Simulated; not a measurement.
**WCl (doublet): RPA-PBE over a scan of the distance W1–Cl2, def2-SVP**

Aim: run WCl (doublet) with these functionals over a scan of the distance W1–Cl2, and hold them against the top wave-function level at the same points.

Program: an electronic-structure code, Gaussian basis. Level of theory: def2-SVP, all electrons in the functionals, frozen cores in the correlation of double hybrids and RPA. These are calculated values, not measurements.

Plan: RPA-PBE, at 1.752 Å; 2.060 Å; 2.244 Å; 2.506 Å; 2.693 Å; 3.022 Å; 3.674 Å; 4.197 Å; 5.053 Å; 6.184 Å; 7.794 Å (not every functional at every point).

49 further runs of the same task are left out: 17 for a known fault of the program, 1 for a mislabelled method, 24 that didn't finish, 7 set aside as unsound or not needed.

### Step 1. The geometry

The geometry derives from a PBE0/def2-TZVP stationary point (not a proven minimum). One bond is set to the value named and the two fragments are kept rigid. No spin-orbit coupling is included. Elements past krypton take def2 core potentials.

2 atoms, charge 0, spin multiplicity 2.

Atoms are counted from 1 here; the program's logs count them from 0.

Bond lengths: W1–Cl2 2.244 Å.

Coordinates:

```xyz
2
ClW
W     0.0000    0.0000    0.0000
Cl    0.0000    0.0000    2.2439
```

No dispersion term is added.

The geometry shown and the zero of energy belong to the point 2.244 Å. The yardstick, UCCSD(T), and other wave-function levels (R restricted, U unrestricted, valence and pair active spaces) come from earlier runs.

### Step 2. RPA-PBE, 1.752 Å

Contents of in.yaml:

```yaml
crystal:
  periodic: [false, false, false]
  atoms:
    - {symbol: W, position_ang: [0.000000, 0.000000, 0.000000]}
    - {symbol: Cl, position_ang: [0.000000, 0.000000, 1.752000]}
basis:
  gaussian: {orbitals: def2-SVP}
magnetization: {spin_polarized: true, initial_magnetization: 1}
hamiltonian: {xc: {name: PBE}}
correlation: {method: rpa, electrons: outside_noble_gas}
```

Run with:

```
$ dft run in.yaml --threads 1 --pin off --events-out ev --progress --plain --max-ram 2393MiB
```

What it wrote:

```text
Functional definition: PBE
  name "PBE"
  cite "Perdew, Burke & Ernzerhof, Phys. Rev. Lett. 77, 3865 (1996) doi:10.1103/PhysRevLett.77.3865"
  parent pbe
  parameter kappa = 0.804
  parameter beta = 0.06672455060314922
  exchange = pbe_x(kappa = kappa, mu = beta*pi^2/3)
  correlation = pbe_c(beta = beta)
477 factors; integrals over basis functions are off by at most 8.8e-4 eV
mean field evaluation 1: about -14326.4900 eV, gradient 3.2e1 eV
mean field evaluation 2: about -14326.4863 eV, gradient 3.2e1 eV
mean field evaluation 4: about -14331.5472 eV, gradient 7.8e0 eV
mean field evaluation 8: about -14332.1814 eV, gradient 4.6e0 eV
mean field evaluation 16: about -14332.3406 eV, gradient 1.2e-2 eV
mean field evaluation 32: about -14332.4148 eV, gradient 2.1e-2 eV
mean field evaluation 64: about -14331.4156 eV, gradient 2.0e-4 eV
mean field evaluation 96: about -14332.0460 eV, gradient 3.8e0 eV
mean field evaluation 128: about -14332.4030 eV, gradient 3.2e-1 eV
mean field evaluation 160: about -14330.2206 eV, gradient 8.6e0 eV
mean field evaluation 192: about -14332.4135 eV, gradient 9.4e-2 eV
mean field evaluation 224: about -14332.3391 eV, gradient 2.9e-1 eV
mean field -14332.41482909 eV, -526.7065301095 hartree, gradient 2.7e-6 eV, S^2 1.749563; 12 other end points of the search recorded, 0 dependent functions left out
9 core orbitals not correlated: weight in the atoms' cores, before any rotation towards them, 0.980 or more for the frozen orbitals, at most 0.013 for the correlated occupied ones
reference -14298.04584827 eV, -525.4434933603 hartree; 7, 6 occupied and 34, 35 virtual orbitals, 477 factors
Total energy: -14309.63691162 eV, -525.8694570818 hartree
```

It took 18 s on 1 thread of Arm Neoverse V2, shared host.

From the report: ⟨S²⟩ of the determinant 1.750 (pure doublet: 0.75). The determinant is far from a pure spin state, so its energy mixes those of several spin states (harmless only where they are near-degenerate, as at dissociation).

### Step 3. RPA-PBE, 2.060 Å

Edit in.yaml of step 2 so:

```diff
@@ -4,3 +4,3 @@
     - {symbol: W, position_ang: [0.000000, 0.000000, 0.000000]}
-    - {symbol: Cl, position_ang: [0.000000, 0.000000, 1.752000]}
+    - {symbol: Cl, position_ang: [0.000000, 0.000000, 2.060000]}
 basis:
```

Launched as before.

What it wrote:

```text
Functional definition: PBE
  name "PBE"
  cite "Perdew, Burke & Ernzerhof, Phys. Rev. Lett. 77, 3865 (1996) doi:10.1103/PhysRevLett.77.3865"
  parent pbe
  parameter kappa = 0.804
  parameter beta = 0.06672455060314922
  exchange = pbe_x(kappa = kappa, mu = beta*pi^2/3)
  correlation = pbe_c(beta = beta)
475 factors; integrals over basis functions are off by at most 1.2e-3 eV
mean field evaluation 1: about -14332.8497 eV, gradient 2.1e1 eV
mean field evaluation 2: about -14332.8449 eV, gradient 2.1e1 eV
mean field evaluation 4: about -14335.5520 eV, gradient 7.3e0 eV
mean field evaluation 8: about -14336.2680 eV, gradient 1.6e0 eV
mean field evaluation 16: about -14336.3004 eV, gradient 1.2e-3 eV
mean field evaluation 32: about -14336.3190 eV, gradient 7.6e-2 eV
mean field evaluation 64: about -14334.4460 eV, gradient 9.0e0 eV
mean field evaluation 96: about -14335.4581 eV, gradient 2.4e-1 eV
mean field evaluation 128: about -14336.2124 eV, gradient 9.3e-5 eV
mean field evaluation 160: about -14336.3156 eV, gradient 8.8e-3 eV
mean field evaluation 192: about -14336.2463 eV, gradient 3.2e-1 eV
mean field evaluation 224: about -14336.4455 eV, gradient 4.5e-2 eV
mean field evaluation 256: about -14336.1579 eV, gradient 7.6e-1 eV
mean field evaluation 288: about -14336.4417 eV, gradient 1.9e-1 eV
mean field evaluation 320: about -14335.1453 eV, gradient 9.5e-1 eV
mean field evaluation 352: about -14334.3522 eV, gradient 7.8e0 eV
mean field evaluation 384: about -14335.3358 eV, gradient 1.8e0 eV
mean field evaluation 416: about -14336.4413 eV, gradient 1.4e-1 eV
mean field -14336.44573293 eV, -526.8546630933 hartree, gradient 3.0e-6 eV, S^2 2.209112; 24 other end points of the search recorded, 0 dependent functions left out
9 core orbitals not correlated: weight in the atoms' cores, before any rotation towards them, 0.997 or more for the frozen orbitals, at most 0.002 for the correlated occupied ones
reference -14302.91238377 eV, -525.6223352414 hartree; 7, 6 occupied and 34, 35 virtual orbitals, 475 factors
Total energy: -14314.03672271 eV, -526.0311471570 hartree
```

It took 38 s on 1 thread of Arm Neoverse V2, shared host.

From the report: ⟨S²⟩ of the determinant 2.209 (pure doublet: 0.75). The determinant is far from a pure spin state, so its energy mixes those of several spin states (harmless only where they are near-degenerate, as at dissociation).

### Step 4. RPA-PBE, 2.244 Å

Edit in.yaml of step 3 so:

```diff
@@ -4,3 +4,3 @@
     - {symbol: W, position_ang: [0.000000, 0.000000, 0.000000]}
-    - {symbol: Cl, position_ang: [0.000000, 0.000000, 2.060000]}
+    - {symbol: Cl, position_ang: [0.000000, 0.000000, 2.243923]}
 basis:
```

Launched as before.

What it wrote:

```text
Functional definition: PBE
  name "PBE"
  cite "Perdew, Burke & Ernzerhof, Phys. Rev. Lett. 77, 3865 (1996) doi:10.1103/PhysRevLett.77.3865"
  parent pbe
  parameter kappa = 0.804
  parameter beta = 0.06672455060314922
  exchange = pbe_x(kappa = kappa, mu = beta*pi^2/3)
  correlation = pbe_c(beta = beta)
475 factors; integrals over basis functions are off by at most 1.2e-3 eV
mean field evaluation 1: about -14334.0566 eV, gradient 1.5e1 eV
mean field evaluation 2: about -14334.0529 eV, gradient 1.5e1 eV
mean field evaluation 4: about -14334.3156 eV, gradient 8.9e0 eV
mean field evaluation 8: about -14336.5039 eV, gradient 1.8e0 eV
mean field evaluation 16: about -14336.5216 eV, gradient 7.9e-3 eV
mean field evaluation 32: about -14336.7939 eV, gradient 2.9e-1 eV
mean field evaluation 64: about -14335.5864 eV, gradient 4.2e-1 eV
mean field evaluation 96: about -14335.5069 eV, gradient 2.1e-3 eV
mean field evaluation 128: about -14336.7635 eV, gradient 7.9e-1 eV
mean field evaluation 160: about -14336.5208 eV, gradient 2.3e-1 eV
mean field evaluation 192: about -14336.7769 eV, gradient 1.5e-1 eV
mean field evaluation 224: about -14336.7969 eV, gradient 1.9e-1 eV
mean field -14336.79771931 eV, -526.8675983541 hartree, gradient 2.2e-6 eV, S^2 2.391059; 8 other end points of the search recorded, 0 dependent functions left out
9 core orbitals not correlated: weight in the atoms' cores, before any rotation towards them, 0.999 or more for the frozen orbitals, at most 0.001 for the correlated occupied ones
reference -14303.55796230 eV, -525.6460598149 hartree; 7, 6 occupied and 34, 35 virtual orbitals, 475 factors
Total energy: -14314.48251824 eV, -526.0475298407 hartree
```

Run time: 24 s. Hardware: 1 thread of Arm Neoverse V2, shared host.

From the report: ⟨S²⟩ of the determinant 2.391 (pure doublet: 0.75). The determinant is far from a pure spin state, so its energy mixes those of several spin states (harmless only where they are near-degenerate, as at dissociation).

### Step 5. RPA-PBE, 2.506 Å

Edit in.yaml of step 4 so:

```diff
@@ -4,3 +4,3 @@
     - {symbol: W, position_ang: [0.000000, 0.000000, 0.000000]}
-    - {symbol: Cl, position_ang: [0.000000, 0.000000, 2.243923]}
+    - {symbol: Cl, position_ang: [0.000000, 0.000000, 2.506000]}
 basis:
```

Launched as before.

What it wrote:

```text
Functional definition: PBE
  name "PBE"
  cite "Perdew, Burke & Ernzerhof, Phys. Rev. Lett. 77, 3865 (1996) doi:10.1103/PhysRevLett.77.3865"
  parent pbe
  parameter kappa = 0.804
  parameter beta = 0.06672455060314922
  exchange = pbe_x(kappa = kappa, mu = beta*pi^2/3)
  correlation = pbe_c(beta = beta)
475 factors; integrals over basis functions are off by at most 1.0e-3 eV
mean field evaluation 1: about -14333.9929 eV, gradient 1.1e1 eV
mean field evaluation 2: about -14333.9922 eV, gradient 1.1e1 eV
mean field evaluation 4: about -14335.1782 eV, gradient 1.1e1 eV
mean field evaluation 8: about -14336.4445 eV, gradient 1.1e0 eV
mean field evaluation 16: about -14336.4514 eV, gradient 4.3e-4 eV
mean field evaluation 32: about -14334.8947 eV, gradient 1.5e0 eV
mean field evaluation 64: about -14335.5428 eV, gradient 1.7e-6 eV
mean field evaluation 96: about -14336.3903 eV, gradient 3.1e-2 eV
mean field evaluation 128: about -14336.3896 eV, gradient 1.0e-1 eV
mean field -14336.45143292 eV, -526.8548725641 hartree, gradient 6.1e-6 eV, S^2 2.557754; 8 other end points of the search recorded, 0 dependent functions left out
9 core orbitals not correlated: weight in the atoms' cores, before any rotation towards them, 1.000 or more for the frozen orbitals, at most 0.000 for the correlated occupied ones
reference -14303.46668229 eV, -525.6427053361 hartree; 7, 6 occupied and 34, 35 virtual orbitals, 475 factors
Total energy: -14314.19175939 eV, -526.0368446499 hartree
```

Wall time 15 s (1 thread of Arm Neoverse V2, shared host).

From the report: ⟨S²⟩ of the determinant 2.558 (pure doublet: 0.75). The determinant is far from a pure spin state, so its energy mixes those of several spin states (harmless only where they are near-degenerate, as at dissociation).

From 2.244 Å: +28.1 kJ/mol.

### Step 6. RPA-PBE, 2.693 Å

Edit in.yaml of step 5 so:

```diff
@@ -4,3 +4,3 @@
     - {symbol: W, position_ang: [0.000000, 0.000000, 0.000000]}
-    - {symbol: Cl, position_ang: [0.000000, 0.000000, 2.506000]}
+    - {symbol: Cl, position_ang: [0.000000, 0.000000, 2.693000]}
 basis:
```

The command is unchanged.

What it wrote:

```text
Functional definition: PBE
  name "PBE"
  cite "Perdew, Burke & Ernzerhof, Phys. Rev. Lett. 77, 3865 (1996) doi:10.1103/PhysRevLett.77.3865"
  parent pbe
  parameter kappa = 0.804
  parameter beta = 0.06672455060314922
  exchange = pbe_x(kappa = kappa, mu = beta*pi^2/3)
  correlation = pbe_c(beta = beta)
475 factors; integrals over basis functions are off by at most 7.8e-4 eV
mean field evaluation 1: about -14333.2056 eV, gradient 1.1e1 eV
mean field evaluation 2: about -14333.2028 eV, gradient 1.1e1 eV
mean field evaluation 4: about -14335.0991 eV, gradient 6.4e0 eV
mean field evaluation 8: about -14335.9422 eV, gradient 1.1e0 eV
mean field evaluation 16: about -14335.9501 eV, gradient 3.6e-4 eV
mean field evaluation 32: about -14334.2529 eV, gradient 2.2e-1 eV
mean field evaluation 64: about -14335.2511 eV, gradient 1.2e0 eV
mean field evaluation 96: about -14335.7251 eV, gradient 2.2e-1 eV
mean field evaluation 128: about -14335.3979 eV, gradient 4.3e-1 eV
mean field -14335.95006754 eV, -526.8364477261 hartree, gradient 5.3e-6 eV, S^2 2.575898; 7 other end points of the search recorded, 0 dependent functions left out
9 core orbitals not correlated: weight in the atoms' cores, before any rotation towards them, 1.000 or more for the frozen orbitals, at most 0.000 for the correlated occupied ones
reference -14302.95206850 eV, -525.6237936283 hartree; 7, 6 occupied and 34, 35 virtual orbitals, 475 factors
Total energy: -14313.72593476 eV, -526.0197259104 hartree
```

Wall time 16 s (1 thread of Arm Neoverse V2, shared host).

From the report: ⟨S²⟩ of the determinant 2.576 (pure doublet: 0.75). The determinant is far from a pure spin state, so its energy mixes those of several spin states (harmless only where they are near-degenerate, as at dissociation).

From 2.244 Å: +73.0 kJ/mol.

(Continued in part 2 of 2.)
